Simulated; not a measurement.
# LaTl3: stress in a strained cell, part 2 of 2

LaTl3 is deformed so: equal xx and yy strain of +1 %. What stress and forces result, by LAPW, PAW and all-electron datasets made for the crystal?

DFT PBEsol; a database cell (COD). «Crystal datasets» are all-electron PAW datasets made for this crystal.

### 5 All-electron PAW on datasets made for the crystal

input.yaml reads:

```yaml
crystal:
  lattice:
    - [4.84699, 0.0, 0.0]
    - [0.0, 4.84699, 0.0]
    - [0.0, 0.0, 4.799]
  atoms:
    - { symbol: La, position: [0.0, 0.0, 0.0] }
    - { symbol: Tl, position: [0.0, 0.5, 0.5] }
    - { symbol: Tl, position: [0.5, 0.0, 0.5] }
    - { symbol: Tl, position: [0.5, 0.5, 0.0] }
kpoints:
  mp_grid: { grid: [8, 8, 8] }
scf:
  occupations: { method: fermi_dirac, width: 0.05 }
hamiltonian:
  xc: pbesol
  pseudopotentials: { kind: all_electron, datasets: crystal }
output:
  forces: true
  stress: true
  eigenvalues: true
  efg: { contact_densities: true }
```

Launch:

```
$ dft run input.yaml --threads 1 --pin off --max-ram 4096MiB --backend cpu --events-out ev --progress --plain --runs-dir out
```

The log of the run:

```text
hamiltonian.pseudopotentials.datasets: crystal makes datasets for this crystal and solves the spheres of its atoms anew in each pass: cutoff 260.0 eV, the density's 1040.0 eV; for an error of 0.50 meV an atom under PBE, 2.0 meV for the cell; an energy difference from a run of another recipe may be off by several times the error for the cell, under r2SCAN by more, where some 0.1 meV an atom stays at smaller errors; La in spheres of 1.376 Å, 11 of its electrons in bands; Tl in spheres of 1.376 Å, 13 of its electrons in bands
La, Tl: output.efg is read without spin–orbit coupling, which moves field gradients at and beside such atoms by some per cent and up to a factor of two; PAW files take it under magnetization.noncollinear and magnetization.spin_orbit
Engine: dft
Pseudopotentials: kind: all_electron
Pseudopotential: La, paw, valence charge 11, recommended cutoff 260 eV (normal), Koelling and Harmon's equation, gaussian nucleus
Pseudopotential: Tl, paw, valence charge 13, recommended cutoff 260 eV (normal), Koelling and Harmon's equation, gaussian nucleus
Functional definition: PBEsol
  exchange = pbesol_x
  correlation = pbesol_c
Crystal: 4 atoms, lattice volume = 112.744 Å³
Basis set: ecut = 260 eV, 1037 PW (Γ), exchange–correlation on 54×54×54 points (8 copies of the dense FFT grid, shifted against one another)
Bands: 30, of which v1, the nominal top of the filled ones, is band 25 counted from 1 (24 counted from 0)
Symmetry: 16 space group operations
Space group: P4/mmm (ITA 123), of the structure as read, at distance tolerance 4.8e-5 Å
k-points: 75 of 512
Non-local potential: La, projectors of the file, l = 0: 2, l = 1: 2, l = 2: 1, l = 3: 2
Non-local potential: Tl, projectors of the file, l = 0: 1, l = 1: 1, l = 2: 2
PAW form: soft (Blöchl's): semilocal exchange-correlation on the pseudo side does not see the compensation charge
PAW one-centre angular grid: La, 590 points (default); XC on its mesh's 1849 points in the sphere
PAW one-centre angular grid: Tl, 590 points (default); XC on its mesh's 1811 points in the sphere
Initial density: superposition of atomic densities (neutral atoms: chi_scale 0, normalization atom)
Initial wavefunctions: pseudopotential atomic-orbital guess
Functional: x = pbesol(κ = 0.804, μ = 0.12345679012345678), c = pbesol(β = 0.046)
iter 1 solved again at ethr=3.72e-3 eV; its pass at ethr=1.00e-1 eV (dr2=1.86e0 eV) is discarded
SCF iter   1: F=—  HF=-1882905.001769 eV  |F-HF|=—  |Δ(HF+E_count)|=         —  Δρ=2.72e-2  dr2=1.96e0  ethr=3.72e-3  ⟨swp⟩=5.4  Hψ=11829  notcnv=1
preconditioner: auto → Kerker (q_TF=auto, 2.383 Å⁻¹)  [metal: Δε(μ)=0.017 eV  Ē_g=10.423 eV  σ=0.050 eV  W_gap=0.08  n_scr=26 (ndim 8)  ℏωp=24.2 eV  f_vac=0.000  D(μ)=2.60/eV (n_scr^D=18)]
SCF iter   2: F=—  HF=-1882904.605331 eV  |F-HF|=—  |Δ(HF+E_count)|=   3.96e-1  Δρ=1.62e-2  dr2=7.49e-1  ethr=3.72e-3  ⟨swp⟩=4.2  Hψ=4968  notcnv=0  defer=3
iter 3 solved again at ethr=5.26e-5 eV; its pass at ethr=1.50e-3 eV (dr2=2.63e-2 eV) is discarded
SCF iter   3: F=—  HF=-1882904.364206 eV  |F-HF|=—  |Δ(HF+E_count)|=   2.41e-1  Δρ=3.47e-3  dr2=2.51e-2  ethr=5.26e-5  ⟨swp⟩=5.8  Hψ=11987  notcnv=0  defer=69
SCF iter   4: F=—  HF=-1882904.364405 eV  |F-HF|=—  |Δ(HF+E_count)|=   2.00e-4  Δρ=1.87e-3  dr2=5.28e-3  ethr=5.03e-5  ⟨swp⟩=5.1  Hψ=7109  notcnv=0  defer=29
SCF iter   5: F=—  HF=-1882904.368663 eV  |F-HF|=—  |Δ(HF+E_count)|=   4.26e-3  Δρ=7.52e-4  dr2=1.31e-3  ethr=1.06e-5  ⟨swp⟩=3.6  Hψ=4753  notcnv=0  defer=18
SCF iter   6: F=—  HF=-1882904.368292 eV  |F-HF|=—  |Δ(HF+E_count)|=   3.72e-4  Δρ=2.63e-4  dr2=1.96e-4  ethr=2.61e-6  ⟨swp⟩=4.0  Hψ=5407  notcnv=0  defer=15
SCF iter   7: F=—  HF=-1882904.368260 eV  |F-HF|=—  |Δ(HF+E_count)|=   3.15e-5  Δρ=1.14e-4  dr2=2.35e-5  ethr=3.92e-7  ⟨swp⟩=3.6  Hψ=4786  notcnv=0  defer=13
SCF iter   8: F=—  HF=-1882904.368264 eV  |F-HF|=—  |Δ(HF+E_count)|=   3.78e-6  Δρ=2.99e-5  dr2=1.25e-6  ethr=4.71e-8  ⟨swp⟩=4.2  Hψ=4914  notcnv=0  defer=10
SCF iter   9: F=—  HF=-1882904.368264 eV  |F-HF|=—  |Δ(HF+E_count)|=   1.44e-8  Δρ=9.13e-6  dr2=1.49e-7  ethr=2.51e-9  ⟨swp⟩=4.4  Hψ=5300  notcnv=0  defer=4
SCF iter  10: F=-1882904.368264 eV  HF=-1882904.368264 eV  |F-HF|=1.61e-8  |Δ(HF+E_count)|=   1.23e-8  Δρ=3.24e-6  dr2=2.44e-8  ethr=2.98e-10  ⟨swp⟩=3.8  Hψ=4586  notcnv=0  defer=5
SCF 1 converged in 10 iterations: F = -1882904.368264 eV  dr2 = 2.44e-8
  Residual-converged pass: ⟨swp⟩=4.5  Hψ=6725  notcnv=0  max |occ|·‖R‖ = 6.7e-6 eV (tolerance 6.7e-6 eV)  dr2=2.30e-8  dr2_onsite=5.12e-9  max |Δocc| = 6.1e-9
SCF converged after 10 iterations
Free energy (F): -1882904.368264 eV
Harris-Foulkes:  -1882904.368264 eV  (|F-HF|=1.61e-8)
Internal energy: -1882904.346770 eV  (E = F + TS)
E sigma→0 (E₀):  -1882904.357517 eV
Entropy (-TS):   -0.021494 eV (-5.373 meV/atom)
Past the cutoff: the bands carry plane waves up to 1.75 times it, of which those up to 1.5 times it add -0.000339 eV an atom, each by itself; the spheres take 0.000515 eV an atom off the energy for waves past 1.75 times it
By the cutoff:   a pressure is off by up to 0.008 GPa (1.2 times the spheres' own share and the shells' term, over an atom's volume, and 0.004 GPa: a bound that held against runs at twice the plane waves)
Past the cutoffs: a stress includes 0.0005 GPa for waves and charges beyond them, in addition to the slope of what the spheres take
In the spheres:  the bands' charges fall short by 2.2e-6 e at most (sound up to 1e-3)
Fermi energy:    16.478147 eV
--- Per-component energies (eV) ---
  The terms above E_closure are by the made datasets' own strengths, without shells solved beside the bands.
--- Forces (eV/Å), atoms counted from 1 ---
  atom   1  La    -0.00000000     0.00000000     0.00000000
  atom   2  Tl     0.00000000     0.00000000     0.00000000
  atom   3  Tl    -0.00000000     0.00000000     0.00000000
  atom   4  Tl     0.00000000     0.00000000     0.00000000
  max |Σ_I F_I| component: 1.80e-29 eV/Å
--- Stress (GPa, compression-positive) ---
       -1.263663       0.000000       0.000000
        0.000000      -1.263663       0.000000
        0.000000       0.000000      -0.935135
  P = ⅓ Tr σ = -1.1542 GPa (-11.542 kbar)
--- PAW observables at the nuclei: V_zz in 10²¹ V/m², potentials from the cell's mean, atoms counted from 1 ---
  atom   1  La V_zz =    -0.580538   η = 0.0000   by run symmetry: allowed
            electrostatic potential = -9876.425415 V   contact ρ = 2243564.407809 e/Å³
  atom   2  Tl V_zz =   +25.280155   η = 0.0372   by run symmetry: allowed
            electrostatic potential = -17133.776613 V   contact ρ = 15254199.583199 e/Å³
  atom   3  Tl V_zz =   +25.280155   η = 0.0372   by run symmetry: allowed
            electrostatic potential = -17133.776612 V   contact ρ = 15254199.583132 e/Å³
  atom   4  Tl V_zz =   +25.213980   η = 0.0000   by run symmetry: allowed
            electrostatic potential = -17133.768651 V   contact ρ = 15254198.428113 e/Å³
--- Band table (eV; the first three rows and the last of 75) ---
  k-point 0: bands = ["-16.2818", "0.0043", "0.0043", "0.0135", "4.7674", "4.7674", "4.7764", "4.7792", "4.9574", "4.9666", "5.2078", "5.2078", "5.2149", "5.4002", "5.4079", "5.5798", "5.6470", "5.6559", "5.6559", "7.1684", "12.3574", "12.4613", "15.5451", "15.5451", "15.6279", "17.8977", "17.8977"]
  k-point 1: bands = ["-16.2811", "-0.0126", "0.0009", "0.0009", "4.7877", "4.7979", "4.7979", "4.8021", "4.9812", "4.9816", "5.2062", "5.2191", "5.2191", "5.3917", "5.4008", "5.5630", "5.6184", "5.6184", "5.6470", "7.3004", "12.0362", "12.4121", "15.5385", "15.5385", "15.9310", "17.5776", "17.8012"]
  k-point 2: bands = ["-16.2796", "-0.0741", "-0.0072", "-0.0072", "4.8097", "4.8722", "4.8851", "4.8851", "5.0168", "5.0474", "5.1836", "5.2458", "5.2458", "5.3422", "5.4014", "5.5154", "5.5154", "5.5160", "5.6471", "7.6838", "11.1217", "12.5634", "15.4808", "15.4808", "16.5950", "16.7519", "17.6806"]
  k-point 74: bands = ["-16.2728", "-0.0663", "-0.0658", "-0.0658", "4.9008", "4.9008", "4.9076", "4.9122", "5.0325", "5.0485", "5.0485", "5.2701", "5.2797", "5.2797", "5.2836", "5.2916", "5.5887", "5.5887", "5.5954", "10.6611", "10.6611", "10.6832", "13.4622", "15.2219", "15.2219", "15.2802", "18.2707"]
```

Run time: 38 s. Hardware: 1 thread of AMD EPYC 7R43 (Zen 3), shared host; peak memory 0.96 GiB.

This run gives: pressure -1.15 GPa; no gap; Vzz La1 -0.58 (η = 0.00), Tl2 25.28 (η = 0.04), Tl4 25.21 (η = 0.00) (10²¹ V/m²).

### 6 Side by side

Stress (GPa, compression positive):

```tsv
method	xx	yy	zz	yz	xz	xy
LAPW	-1.26	-1.26	-0.94	0.00	0.00	0.00
PAW	-1.28	-1.28	-0.95	0.00	0.00	0.00
crystal datasets	-1.26	-1.26	-0.94	0.00	0.00	0.00
```

| method | pressure (GPa) | Vzz La1 (10²¹ V/m²) | Vzz Tl2 (10²¹ V/m²) | Vzz Tl4 (10²¹ V/m²) | SCF cycles, by the record's count |
| --- | --- | --- | --- | --- | --- |
| LAPW | -1.15 | – | – | – | 11 |
| PAW | -1.17 | -0.57 | 25.41 | 25.32 | 6 |
| crystal datasets | -1.15 | -0.58 | 25.28 | 25.21 | 10 |

### 7 Summary of results

The summary covers parts 1 to 2.

| quantity | value |
| --- | --- |
| pressure | LAPW -1.15, PAW -1.17, crystal datasets -1.15 GPa |
| largest shear or deviatoric stress (LAPW) | 0.22 GPa |

What this shows: The largest part of the stress beyond the pressure is 0.22 GPa in size, in the zz component; the atoms are carried along and not relaxed. No run of the undeformed cell stands beside it, so pressure and stress hold what the given cell had before the change, as far as its symmetry allows. PAW: stress within 0.02 GPa of LAPW. Crystal datasets: stress within 0.01 GPa of LAPW. Spin-orbit coupling is left out, though the cell holds Tl; in elements this heavy it can shift bands and gaps by tenths of an eV.
